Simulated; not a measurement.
# Molecular dynamics of LiHO

Input:

```yaml
crystal:
  lattice:
    - [-4.60169, -2.548036, -2.538632]
    - [4.60169, -2.548036, -2.538632]
    - [0.0, -5.096072, 5.077264]
  atoms:
    - { symbol: Li, position: [0.05520728, 0.49640827, 0.23176017] }
    - { symbol: Li, position: [0.76519376, 0.26138913, 0.47848612] }
    - { symbol: H, position: [0.19835246, 0.25946258, 0.52314533] }
    - { symbol: H, position: [0.65161689, 0.48690593, 0.25797067] }
    - { symbol: O, position: [0.14716169, 0.40339079, 0.50228208] }
    - { symbol: O, position: [0.73736201, 0.36234379, 0.23744449] }
    - { symbol: Li, position: [0.02220145, 0.53681946, 0.71397567] }
    - { symbol: Li, position: [0.78459337, 0.31363829, 0.96633496] }
    - { symbol: H, position: [0.17055058, 0.27734858, 0.99006508] }
    - { symbol: H, position: [0.54984794, 0.48901719, 0.75334129] }
    - { symbol: O, position: [0.12185563, 0.42120144, 0.97496377] }
    - { symbol: O, position: [0.65713989, 0.38358545, 0.73480408] }
    - { symbol: Li, position: [0.51347122, 0.02583423, 0.22510055] }
    - { symbol: Li, position: [0.25487929, 0.74431129, 0.49545181] }
    - { symbol: H, position: [0.70955365, 0.83112335, 0.47067857] }
    - { symbol: H, position: [0.05158101, 0.94475488, 0.20135627] }
    - { symbol: O, position: [0.60203152, 0.93438554, 0.47191427] }
    - { symbol: O, position: [0.18710163, 0.88608985, 0.23442651] }
    - { symbol: Li, position: [0.49480964, 0.03113092, 0.71194039] }
    - { symbol: Li, position: [0.21313047, 0.77579924, 0.98920054] }
    - { symbol: H, position: [0.64854145, 0.78483412, 0.96330857] }
    - { symbol: H, position: [0.03593013, 0.93378964, 0.71828178] }
    - { symbol: O, position: [0.60183733, 0.93851718, 0.96781742] }
    - { symbol: O, position: [0.15557334, 0.84559733, 0.70950658] }
basis:
  ecutwfc: 420.0
kpoints:
  mp_grid: { grid: [2, 2, 2] }
hamiltonian:
  xc: pbe
scf:
  occupations: { method: fermi_dirac, width: 0.05 }
  lower_state_search: "off"
md:
  timestep: 0.5
  n_steps: 150
  ensemble: nvt_nose_hoover
  temperature: 1440.0
  initial_velocities: maxwell_boltzmann
  seed: 544691
  nose_hoover: { tau: 100.0, chain_length: 5 }
```

Run as:

```bash
$ dft run input.yaml --threads 1 --pin off --max-ram 3072MiB --backend cpu --events-out ev --progress --plain --runs-dir out
```

It goes on from the last frame of an earlier run, with new velocities.

Output, in part (step lines):

```
md step     0: t =     0.00 fs  T =  1440.0 K  F+E_penalty+E_count = -6320.22625001 eV  E_kin = 4.281091 eV  conserved = -6315.94515885 eV  (8 SCF iters)
md step     1: t =     0.50 fs  T =  1455.8 K  F+E_penalty+E_count = -6320.27307466 eV  E_kin = 4.327918 eV  conserved = -6315.94515635 eV  (8 SCF iters)
md step     2: t =     1.00 fs  T =  1456.9 K  F+E_penalty+E_count = -6320.27550587 eV  E_kin = 4.331409 eV  conserved = -6315.94409403 eV  (8 SCF iters)
md step     3: t =     1.50 fs  T =  1448.6 K  F+E_penalty+E_count = -6320.24927377 eV  E_kin = 4.306729 eV  conserved = -6315.94253735 eV  (8 SCF iters)
md step     4: t =     2.00 fs  T =  1438.5 K  F+E_penalty+E_count = -6320.21794874 eV  E_kin = 4.276719 eV  conserved = -6315.94121629 eV  (7 SCF iters)
md step     5: t =     2.50 fs  T =  1433.2 K  F+E_penalty+E_count = -6320.20161382 eV  E_kin = 4.260886 eV  conserved = -6315.94070831 eV  (4 SCF iters)
md step     6: t =     3.00 fs  T =  1435.2 K  F+E_penalty+E_count = -6320.20794542 eV  E_kin = 4.266782 eV  conserved = -6315.94113895 eV  (4 SCF iters)
md step     7: t =     3.50 fs  T =  1442.3 K  F+E_penalty+E_count = -6320.23018692 eV  E_kin = 4.287963 eV  conserved = -6315.94219534 eV  (4 SCF iters)
[... lines left out ...]
md step   150: t =    75.00 fs  T =   871.5 K  F+E_penalty+E_count = -6318.05265103 eV  E_kin = 2.590847 eV  conserved = -6315.94115811 eV  (8 SCF iters)
```

The steps, from the saved trajectory:

```json
{"time (fs)": "0.0", "T (K)": "1440", "potential energy less start (eV)": "0.000", "conserved less start (meV/atom)": "0.00"}
{"time (fs)": "2.5", "T (K)": "1433", "potential energy less start (eV)": "0.025", "conserved less start (meV/atom)": "0.19"}
{"time (fs)": "5.0", "T (K)": "1438", "potential energy less start (eV)": "0.005", "conserved less start (meV/atom)": "0.01"}
{"time (fs)": "7.5", "T (K)": "1273", "potential energy less start (eV)": "0.501", "conserved less start (meV/atom)": "0.20"}
{"time (fs)": "10.0", "T (K)": "1144", "potential energy less start (eV)": "0.883", "conserved less start (meV/atom)": "0.08"}
{"time (fs)": "12.5", "T (K)": "967", "potential energy less start (eV)": "1.412", "conserved less start (meV/atom)": "0.16"}
{"time (fs)": "15.0", "T (K)": "884", "potential energy less start (eV)": "1.660", "conserved less start (meV/atom)": "0.12"}
{"time (fs)": "17.5", "T (K)": "871", "potential energy less start (eV)": "1.701", "conserved less start (meV/atom)": "0.09"}
{"time (fs)": "20.0", "T (K)": "873", "potential energy less start (eV)": "1.702", "conserved less start (meV/atom)": "0.18"}
{"time (fs)": "22.5", "T (K)": "927", "potential energy less start (eV)": "1.544", "conserved less start (meV/atom)": "0.07"}
{"time (fs)": "25.0", "T (K)": "905", "potential energy less start (eV)": "1.622", "conserved less start (meV/atom)": "0.19"}
{"time (fs)": "27.5", "T (K)": "929", "potential energy less start (eV)": "1.553", "conserved less start (meV/atom)": "0.02"}
{"time (fs)": "30.0", "T (K)": "839", "potential energy less start (eV)": "1.837", "conserved less start (meV/atom)": "0.19"}
{"time (fs)": "32.5", "T (K)": "822", "potential energy less start (eV)": "1.895", "conserved less start (meV/atom)": "0.07"}
{"time (fs)": "35.0", "T (K)": "745", "potential energy less start (eV)": "2.138", "conserved less start (meV/atom)": "0.20"}
{"time (fs)": "37.5", "T (K)": "747", "potential energy less start (eV)": "2.142", "conserved less start (meV/atom)": "0.11"}
{"time (fs)": "40.0", "T (K)": "727", "potential energy less start (eV)": "2.216", "conserved less start (meV/atom)": "0.15"}
{"time (fs)": "42.5", "T (K)": "745", "potential energy less start (eV)": "2.175", "conserved less start (meV/atom)": "0.11"}
{"time (fs)": "45.0", "T (K)": "786", "potential energy less start (eV)": "2.069", "conserved less start (meV/atom)": "0.10"}
{"time (fs)": "47.5", "T (K)": "832", "potential energy less start (eV)": "1.955", "conserved less start (meV/atom)": "0.17"}
{"time (fs)": "50.0", "T (K)": "932", "potential energy less start (eV)": "1.678", "conserved less start (meV/atom)": "0.12"}
{"time (fs)": "52.5", "T (K)": "1031", "potential energy less start (eV)": "1.412", "conserved less start (meV/atom)": "0.17"}
{"time (fs)": "55.0", "T (K)": "1140", "potential energy less start (eV)": "1.115", "conserved less start (meV/atom)": "0.03"}
{"time (fs)": "57.5", "T (K)": "1124", "potential energy less start (eV)": "1.201", "conserved less start (meV/atom)": "0.15"}
{"time (fs)": "60.0", "T (K)": "1123", "potential energy less start (eV)": "1.234", "conserved less start (meV/atom)": "0.07"}
{"time (fs)": "62.5", "T (K)": "1022", "potential energy less start (eV)": "1.572", "conserved less start (meV/atom)": "0.20"}
{"time (fs)": "65.0", "T (K)": "950", "potential energy less start (eV)": "1.817", "conserved less start (meV/atom)": "0.12"}
{"time (fs)": "67.5", "T (K)": "853", "potential energy less start (eV)": "2.136", "conserved less start (meV/atom)": "0.19"}
{"time (fs)": "70.0", "T (K)": "838", "potential energy less start (eV)": "2.208", "conserved less start (meV/atom)": "0.12"}
{"time (fs)": "72.5", "T (K)": "851", "potential energy less start (eV)": "2.200", "conserved less start (meV/atom)": "0.13"}
{"time (fs)": "75.0", "T (K)": "871", "potential energy less start (eV)": "2.174", "conserved less start (meV/atom)": "0.17"}
```

All steps were run. The conserved energy stayed within 0.23 meV per atom of its start (net change 0.17 meV per atom), so the integration is sound. The mean temperature of the second half is 36 % below the set value. A run of 0.075 ps of so small a system gives no equilibrium averages. Limits of this set-up: coarse k mesh.

Mean squared displacements from the first frame to the last, about the centre of mass: Li 0.24 Å², H 0.81 Å², O 0.25 Å².

Last frame:

```xyz
24
Lattice="-4.6017 -2.5480 -2.5386 4.6017 -2.5480 -2.5386 0.0000 -5.0961 5.0773" Properties=species:S:1:pos:R:3
Li 2.581 -2.401 -0.028
Li -2.711 -5.123 -0.001
H 0.134 -3.377 0.523
H -0.336 -4.299 -1.026
O 0.854 -3.658 1.056
O -1.218 -3.913 -1.129
Li 2.182 -4.966 1.861
Li -2.045 -7.530 2.215
H 0.740 -6.766 4.276
H -0.693 -6.363 0.184
O 1.401 -6.383 3.601
O -1.549 -6.525 0.647
Li -2.212 -2.488 -0.211
Li 1.908 -5.026 -0.373
H -0.039 -6.114 -2.032
H 4.063 -4.516 -1.005
O 0.729 -6.242 -1.451
O 3.180 -4.146 -1.166
Li -1.295 -5.143 2.020
Li 2.759 -7.655 2.354
H 1.362 -8.555 0.443
H 4.368 -5.975 1.120
O 1.877 -8.982 1.095
O 3.397 -6.198 0.993
```

Run time: 18 min on 1 thread of Arm Neoverse N1 (shared host), peak memory 0.52 GiB.
